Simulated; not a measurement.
# MnPt3: tests of the settings

This session on MnPt3 sets out to test the length of the Broyden history.

Method: DFT PBEsol, scalar-relativistic, plane waves, PAW.

2 further runs of the same task are left out: 1 that didn't finish, 1 set aside as unsound or not needed. Runs told in other sessions of the task aren't counted.

## Step 1: The system as given

Symmetry: Pm-3m, No. 221, cubic system. The conventional cell has a = 3.897 Å, b = 3.897 Å, c = 3.897 Å, α = 90.00°, β = 90.00°, γ = 90.00°. Mn (site symmetry m-3m) has 12 Pt at 2.76 Å in its first shell of neighbours. Pt (site symmetry 4/mmm) has 4 Mn at 2.76 Å and 8 Pt at 2.76 Å in its first shell of neighbours.

Coordinates:

```
CELL_PARAMETERS angstrom
3.89700 0.00000 0.00000
0.00000 3.89700 0.00000
0.00000 0.00000 3.89700
ATOMIC_POSITIONS crystal
Mn 0.00000 0.00000 0.00000
Pt 0.00000 0.50000 0.50000
Pt 0.50000 0.00000 0.50000
Pt 0.50000 0.50000 0.00000
```

The structure comes from the Crystallography Open Database; it is used as listed.

## Step 2: The base run, which the others are set against

The input, input.yaml:

```yaml
crystal:
  lattice:
    - [3.897, 0.0, 0.0]
    - [0.0, 3.897, 0.0]
    - [0.0, 0.0, 3.897]
  atoms:
    - { symbol: Mn, position: [0.0, 0.0, 0.0], spin: 4.1 }
    - { symbol: Pt, position: [0.0, 0.5, 0.5], spin: 0.13 }
    - { symbol: Pt, position: [0.5, 0.0, 0.5], spin: 0.13 }
    - { symbol: Pt, position: [0.5, 0.5, 0.0], spin: 0.13 }
basis:
  ecutwfc: 420
kpoints:
  mp_grid: { grid: [12, 12, 12] }
hamiltonian:
  xc: pbesol
scf:
  occupations: { method: gaussian, width: 0.1 }
output:
  forces: true
  stress: true
  eigenvalues: true
  populations: true
magnetization:
  spin_polarized: true
```


## Step 3: Length of the Broyden history: 2

The input, input.yaml:

```yaml
crystal:
  lattice:
    - [3.897, 0.0, 0.0]
    - [0.0, 3.897, 0.0]
    - [0.0, 0.0, 3.897]
  atoms:
    - { symbol: Mn, position: [0.0, 0.0, 0.0], spin: 4.11 }
    - { symbol: Pt, position: [0.0, 0.5, 0.5], spin: 0.16 }
    - { symbol: Pt, position: [0.5, 0.0, 0.5], spin: 0.16 }
    - { symbol: Pt, position: [0.5, 0.5, 0.0], spin: 0.16 }
basis:
  ecutwfc: 420
kpoints:
  mp_grid: { grid: [12, 12, 12] }
hamiltonian:
  xc: pbesol
scf:
  occupations: { method: gaussian, width: 0.1 }
  mixing: { ndim: 2, algorithm: broyden }
  max_iter: 120
  lower_state_search: "off"
  initial_density: { chi_scale: 0, normalization: atom }
output:
  forces: true
  stress: true
  eigenvalues: true
  populations: true
magnetization:
  spin_polarized: true
```

Command:

```sh
$ dft run input.yaml --threads 1 --pin off --max-ram 2560MiB --backend cpu --events-out ev --progress --plain --runs-dir out
```

Log:

```text
Warning: RAYON_NUM_THREADS=1 ignored (pool sized by the plan → 1); use --threads N
Engine: dft, x86_64-unknown-linux-gnu
Pseudopotentials: kind: paw
Pseudopotential: Mn, paw, valence charge 15, recommended cutoff 420 eV (normal), Mn.paw
Pseudopotential: Pt, paw, valence charge 18, recommended cutoff 420 eV (normal), Pt.paw
Functional definition: PBEsol
  exchange = pbesol_x
  correlation = pbesol_c
Crystal: 4 atoms, lattice volume = 59.182 Å³
Basis set: ecut = 420 eV, 1189 PW (Γ), exchange–correlation on 54×54×54 points (8 copies of the dense FFT grid, shifted against one another)
Bands: 45, of which v1, the nominal top of the filled ones, is band 35 counted from 1 (34 counted from 0)
Symmetry: 48 space group operations
Space group: Pm-3m (ITA 221), of the structure as read, at distance tolerance 3.9e-5 Å
Magnetic group: BNS 221.92 (UNI 1594), of the structure as read, at distance tolerance 3.9e-5 Å
k-points: 84 of 1728
Non-local potential: Mn, projectors of the file, l = 0: 3, l = 1: 2, l = 2: 3, l = 3: 1
Non-local potential: Pt, projectors of the file, l = 0: 3, l = 1: 2, l = 2: 2, l = 3: 1
PAW form: soft (Blöchl's): semilocal exchange-correlation on the pseudo side does not see the compensation charge
PAW frozen core: Mn, regenerated for the run's functional, and the local potential with it (the file was generated under x = pbe(κ = 0.804, μ = 0.2195149727645171), c = pbe(β = 0.06672455060314922))
PAW frozen core: Pt, regenerated for the run's functional, and the local potential with it (the file was generated under x = pbe(κ = 0.804, μ = 0.2195149727645171), c = pbe(β = 0.06672455060314922))
PAW one-centre angular grid: Mn, 590 points (default); XC on 64 Gauss nodes
PAW one-centre angular grid: Pt, 590 points (default); XC on 64 Gauss nodes
Initial density: superposition of atomic densities (neutral atoms: chi_scale 0, normalization atom)
Starting moments: Σ|m| = 4.59 μB on 4 of 4 sites
Initial wavefunctions: pseudopotential atomic-orbital guess
Functional: x = pbesol(κ = 0.804, μ = 0.12345679012345678), c = pbesol(β = 0.046)
SCF iter   1: F=—  HF=-41024.735142 eV  |F-HF|=—  |Δ(HF+E_count)|=         —  Δρ=1.55e-1 (↑7.08e-2 ↓1.55e-1)  dr2=4.03e1  dr2_m=1.67e0  M=3.488 μB ∫|m|=3.532 μB  β_m=0.30  ethr=3.10e-3  ⟨swp⟩=5.4  Hψ=24283  notcnv=0  defer=111
preconditioner: auto → Kerker (q_TF=auto, 2.799 Å⁻¹)  [metal: Δε(μ)=0.008 eV  Ē_g=9.003 eV  σ=0.100 eV  W_gap=0.04  n_scr=26 (ndim 2)  ℏωp=29.4 eV  f_vac=0.000  D(μ)=4.13/eV (n_scr^D=32)]
spin=Collinear: Kerker preconditioning applied to the charge; magnetization (m = ρ↑ − ρ↓) channel mixes plain (no charge-response kernel on spin).
SCF iter   2: F=—  HF=-41022.570006 eV  |F-HF|=—  |Δ(HF+E_count)|=    2.17e0  Δρ=9.81e-2 (↑9.81e-2 ↓4.44e-2)  dr2=9.79e0  dr2_m=5.24e-1  M=3.474 μB ∫|m|=3.575 μB  β_m=0.30  ethr=3.10e-3  ⟨swp⟩=3.1  Hψ=14709  notcnv=0  defer=556  κ⁻¹=1.0e0(r=1)
SCF iter   3: F=—  HF=-41021.693671 eV  |F-HF|=—  |Δ(HF+E_count)|=   8.76e-1  Δρ=2.92e-2 (↑2.40e-2 ↓2.92e-2)  dr2=1.49e0  dr2_m=7.24e-2  M=4.140 μB ∫|m|=4.232 μB  β_m=1.00  ethr=3.10e-3  ⟨swp⟩=2.5  Hψ=13274  notcnv=0  defer=610  κ⁻¹=6.0e-3(r=2)
SCF iter   4: F=—  HF=-41021.373220 eV  |F-HF|=—  |Δ(HF+E_count)|=   3.20e-1  Δρ=1.19e-2 (↑1.19e-2 ↓9.01e-3)  dr2=4.81e-2  dr2_m=3.56e-2  M=4.195 μB ∫|m|=4.360 μB  β_m=0.30  ethr=2.16e-3  ⟨swp⟩=2.2  Hψ=12091  notcnv=0  defer=607  κ⁻¹=1.1e-1(r=2)
SCF iter   5: F=—  HF=-41021.412445 eV  |F-HF|=—  |Δ(HF+E_count)|=   3.92e-2  Δρ=8.35e-3 (↑7.34e-3 ↓8.35e-3)  dr2=2.33e-2  dr2_m=2.12e-2  M=4.192 μB ∫|m|=4.365 μB  β_m=0.30  ethr=6.96e-5  ⟨swp⟩=1.9  Hψ=8608  notcnv=0  defer=621  κ⁻¹=1.3e-2(r=2)
SCF iter   6: F=—  HF=-41021.433415 eV  |F-HF|=—  |Δ(HF+E_count)|=   2.10e-2  Δρ=6.49e-3 (↑5.66e-3 ↓6.49e-3)  dr2=1.26e-2  dr2_m=1.37e-2  M=4.195 μB ∫|m|=4.375 μB  β_m=1.20  ethr=3.37e-5  ⟨swp⟩=1.1  Hψ=6975  notcnv=0  defer=621
Mixer restart at iter 6: flushing history
spin-set hold released at iteration 6 (site moments contracting): the magnetisation degrees of freedom join the quasi-Newton model from the next iteration; the mixer history was flushed
SCF iter   7: F=—  HF=-41021.432064 eV  |F-HF|=—  |Δ(HF+E_count)|=   1.35e-3  Δρ=2.65e-3 (↑2.65e-3 ↓2.64e-3)  dr2=8.01e-3  dr2_m=3.52e-5  M=4.193 μB ∫|m|=4.389 μB  β_m=1.20  ethr=1.82e-5  ⟨swp⟩=1.5  Hψ=7656  notcnv=0  defer=621  κ⁻¹=1.0e0(r=1)
SCF iter   8: F=—  HF=-41021.445205 eV  |F-HF|=—  |Δ(HF+E_count)|=   1.31e-2  Δρ=1.97e-3 (↑1.97e-3 ↓1.93e-3)  dr2=3.81e-3  dr2_m=1.28e-4  M=4.193 μB ∫|m|=4.391 μB  β_m=1.20  ethr=1.16e-5  ⟨swp⟩=1.0  Hψ=6933  notcnv=0  defer=621  κ⁻¹=8.4e-2(r=2)
SCF iter   9: F=—  HF=-41021.454834 eV  |F-HF|=—  |Δ(HF+E_count)|=   9.63e-3  Δρ=6.86e-4 (↑6.13e-4 ↓6.86e-4)  dr2=5.35e-4  dr2_m=1.61e-6  M=4.194 μB ∫|m|=4.396 μB  β_m=1.20  ethr=5.52e-6  ⟨swp⟩=2.5  Hψ=12513  notcnv=0  defer=621  κ⁻¹=1.8e-1(r=2)
SCF iter  10: F=—  HF=-41021.455582 eV  |F-HF|=—  |Δ(HF+E_count)|=   7.48e-4  Δρ=2.97e-4 (↑2.97e-4 ↓2.33e-4)  dr2=1.08e-4  dr2_m=2.88e-6  M=4.195 μB ∫|m|=4.399 μB  β_m=1.20  ethr=7.76e-7  ⟨swp⟩=2.0  Hψ=10443  notcnv=0  defer=621  κ⁻¹=4.1e-2(r=2)
SCF iter  11: F=—  HF=-41021.455572 eV  |F-HF|=—  |Δ(HF+E_count)|=   9.58e-6  Δρ=1.82e-4 (↑1.64e-4 ↓1.82e-4)  dr2=4.09e-5  dr2_m=2.35e-7  M=4.195 μB ∫|m|=4.400 μB  β_m=1.20  ethr=1.56e-7  ⟨swp⟩=1.6  Hψ=7746  notcnv=0  defer=621  κ⁻¹=4.9e-2(r=2)
SCF iter  12: F=—  HF=-41021.455590 eV  |F-HF|=—  |Δ(HF+E_count)|=   1.74e-5  Δρ=1.06e-4 (↑1.06e-4 ↓1.04e-4)  dr2=1.29e-5  dr2_m=1.74e-8  M=4.194 μB ∫|m|=4.399 μB  β_m=1.20  ethr=5.92e-8  ⟨swp⟩=1.0  Hψ=7076  notcnv=0  defer=621  κ⁻¹=1.7e-1(r=2)
SCF iter  13: F=—  HF=-41021.455612 eV  |F-HF|=—  |Δ(HF+E_count)|=   2.23e-5  Δρ=4.37e-5 (↑4.25e-5 ↓4.37e-5)  dr2=2.18e-6  dr2_m=4.89e-8  M=4.194 μB ∫|m|=4.399 μB  β_m=1.20  ethr=1.86e-8  ⟨swp⟩=2.2  Hψ=11837  notcnv=0  defer=621  κ⁻¹=5.2e-2(r=2)
SCF iter  14: F=—  HF=-41021.455615 eV  |F-HF|=—  |Δ(HF+E_count)|=   2.55e-6  Δρ=1.84e-5 (↑1.83e-5 ↓1.84e-5)  dr2=6.83e-7  dr2_m=3.35e-9  M=4.194 μB ∫|m|=4.399 μB  β_m=1.20  ethr=3.15e-9  ⟨swp⟩=2.0  Hψ=8979  notcnv=0  defer=621  κ⁻¹=6.9e-2(r=2)
SCF iter  15: F=—  HF=-41021.455615 eV  |F-HF|=—  |Δ(HF+E_count)|=   4.15e-8  Δρ=1.22e-5 (↑1.22e-5 ↓1.06e-5)  dr2=3.28e-7  dr2_m=1.97e-9  M=4.194 μB ∫|m|=4.399 μB  β_m=1.20  ethr=9.89e-10  ⟨swp⟩=2.0  Hψ=9333  notcnv=0  defer=621  κ⁻¹=6.3e-2(r=2)
SCF iter  16: F=—  HF=-41021.455615 eV  |F-HF|=—  |Δ(HF+E_count)|=   6.62e-8  Δρ=8.74e-6 (↑7.40e-6 ↓8.74e-6)  dr2=1.39e-7  dr2_m=2.96e-9  M=4.194 μB ∫|m|=4.399 μB  β_m=1.20  ethr=4.75e-10  ⟨swp⟩=1.0  Hψ=6932  notcnv=0  defer=621  κ⁻¹=2.4e-1(r=2)
SCF iter  17: F=-41021.455615 eV  HF=-41021.455615 eV  |F-HF|=1.27e-8  |Δ(HF+E_count)|=   2.45e-8  Δρ=4.84e-6 (↑4.71e-6 ↓4.84e-6)  dr2=4.58e-8  dr2_m=1.97e-10  M=4.194 μB ∫|m|=4.399 μB  ethr=1.45e-10  ⟨swp⟩=8.6  Hψ=28451  notcnv=0
SCF 1 converged in 17 iterations: F = -41021.455615 eV  dr2 = 4.58e-8
this state was not tested for a lower state beside it, because the mixer in use, unlike msr1, does not test its closes by its own steps (another_mixer; see scf.mixing.algorithm and scf.lower_state_search)
SCF converged after 17 iterations
Magnetization: 4.1937 μB (36.5968 up, 32.4032 down)
Absolute magnetization: 4.4007 μB (∫|ρ↑−ρ↓|, with the PAW one-centre terms)
Spin contamination: 0.2153 ħ² per cell (⟨S²⟩ above its minimum at these occupations)
Per-site moments (μB) at R_I (Å): [(3.734315543882508, 1.1366829895921402), (0.14519069712068233, 1.1366829895921402), (0.14519069712068275, 1.1366829895921402), (0.14519069712068247, 1.1366829895921402)]
Free energy (F): -41021.455615 eV
Harris-Foulkes:  -41021.455615 eV  (|F-HF|=1.27e-8)
Internal energy: -41021.440165 eV  (E = F + TS)
E sigma→0 (E₀):  -41021.447890 eV
Entropy (-TS):   -0.015450 eV (-3.862 meV/atom)
Fermi energy:    21.340822 eV
--- Per-component energies (eV) ---
  E_band       = -636.670146
  E_kinetic    = 2215.026804
  E_local      = -6253.632026  (includes V_loc(G=0)·N_el)
  E_nonlocal   = 855.641952
  E_hartree    = 2386.714614
  E_xc         = -893.666246
  E_vxc        = -1051.991788  (∫ρ·V_xc dr)
  E_paw        = -29222.224568  (= ΣΔE_a)
  E_vpaw       = -1175.149340  (= ΣTr[D̂ρ^β])
  E_aug_tail   = 0.000526  (compensation charges beyond the density's cutoff)
  E_ewald      = -10110.331814
  E_core_change = 1.030594  (= ΣΔE_core)
  E_smearing   = -0.015450  (= −TS)
  E_closure    = -0.000000  (closes the sum)
  Σ components = -41021.455615   (vs F -41021.455615, Δ=0.00e0)
--- Forces (eV/Å), atoms counted from 1 ---
  atom   1  Mn     0.00000000    -0.00000000     0.00000000
  atom   2  Pt     0.00000000     0.00000000    -0.00000000
  atom   3  Pt    -0.00000000    -0.00000000    -0.00000000
  atom   4  Pt     0.00000000    -0.00000000    -0.00000000
  max |Σ_I F_I| component: 6.35e-29 eV/Å
--- Stress (GPa, compression-positive) ---
       -4.429323       0.000000       0.000000
        0.000000      -4.429323       0.000000
        0.000000       0.000000      -4.429323
  P = ⅓ Tr σ = -4.4293 GPa (-44.293 kbar)
--- Band table (eV; the first three rows and the last of 168) ---
  k-point 0 ↑: bands = ["-77.2110", "-77.1746", "-77.1746", "-59.3592", "-31.5692", "-31.5692", "-31.5692", "-31.3294", "-31.3294", "-31.3294", "-31.2270", "-31.2270", "-31.2270", "-28.2185", "-28.2185", "-28.2185", "11.4913", "14.3214", "14.9350", "14.9350", "15.1433", "15.1433", "15.1433", "17.9898", "17.9898", "17.9898", "19.7563", "19.7563", "20.9777", "20.9777", "21.1797", "21.1797", "21.1797", "21.4557", "21.9173", "21.9173", "21.9173", "23.0447", "23.0447", "23.0447", "29.7178", "29.7178", "31.4837", "32.3179", "32.3179"]
  k-point 1 ↑: bands = ["-77.2105", "-77.1752", "-77.1746", "-59.3592", "-31.5659", "-31.5659", "-31.5636", "-31.3303", "-31.3303", "-31.3296", "-31.2330", "-31.2294", "-31.2294", "-28.2190", "-28.2186", "-28.2186", "11.5821", "14.3803", "14.9625", "15.0075", "15.1767", "15.1968", "15.1968", "17.9370", "18.0264", "18.0264", "19.7024", "19.7756", "20.8897", "20.8897", "20.8909", "20.9434", "21.1788", "21.3749", "21.5580", "21.5580", "21.9176", "22.6037", "23.6468", "23.6468", "29.6619", "29.9013", "31.5931", "32.3743", "32.3743"]
  k-point 2 ↑: bands = ["-77.2089", "-77.1768", "-77.1746", "-59.3592", "-31.5565", "-31.5565", "-31.5473", "-31.3331", "-31.3331", "-31.3302", "-31.2505", "-31.2358", "-31.2358", "-28.2203", "-28.2192", "-28.2192", "11.8499", "14.5480", "15.0364", "15.2184", "15.2743", "15.3563", "15.3563", "17.7868", "18.1343", "18.1343", "19.5449", "19.8322", "20.1515", "20.1515", "20.6463", "20.8181", "21.1582", "21.1582", "21.1652", "21.1763", "21.5847", "21.9182", "24.6666", "24.6666", "29.5074", "29.8141", "32.2898", "32.2898", "32.5672"]
  k-point 83 ↓: bands = ["-77.0888", "-77.0888", "-77.0888", "-55.3233", "-31.5953", "-31.3854", "-31.3854", "-31.3854", "-31.1602", "-31.1602", "-31.0909", "-31.0909", "-31.0909", "-24.2624", "-24.2624", "-24.2624", "14.6497", "14.6497", "14.6497", "14.8361", "17.5530", "17.5530", "17.5530", "18.5683", "18.5683", "18.5683", "19.3289", "19.3289", "20.8952", "20.9781", "20.9781", "20.9781", "21.5938", "21.5938", "21.5938", "23.2940", "23.2940", "23.2940", "23.6858", "23.6858", "27.2944", "27.2944", "27.2944", "29.6522", "36.1004"]
--- Löwdin populations: 4 sites ---
  site symbol       q [e]    m [muB]
     0     Mn     14.4670     3.8383
     1     Pt     17.9533     0.1383
     2     Pt     17.9533     0.1383
     3     Pt     17.9533     0.1383
  spilling = 0.009753 (of n_electrons = 69.000000)
```

Wall time 30 s (1 thread of Intel Xeon Platinum 8124M at 3.00GHz (Skylake/Cascade Lake), shared host); peak memory 0.57 GiB.

Read-out: -10255.3620 eV/atom at zero smearing, pressure -4.43 GPa and no gap on the mesh. Site moments in spheres: Mn +3.73, Pt +0.15 (×3) μB; cell moment 4.19 μB. The log warns that the state wasn't tested for a lower one.

(Continued in part 2 of 4.)
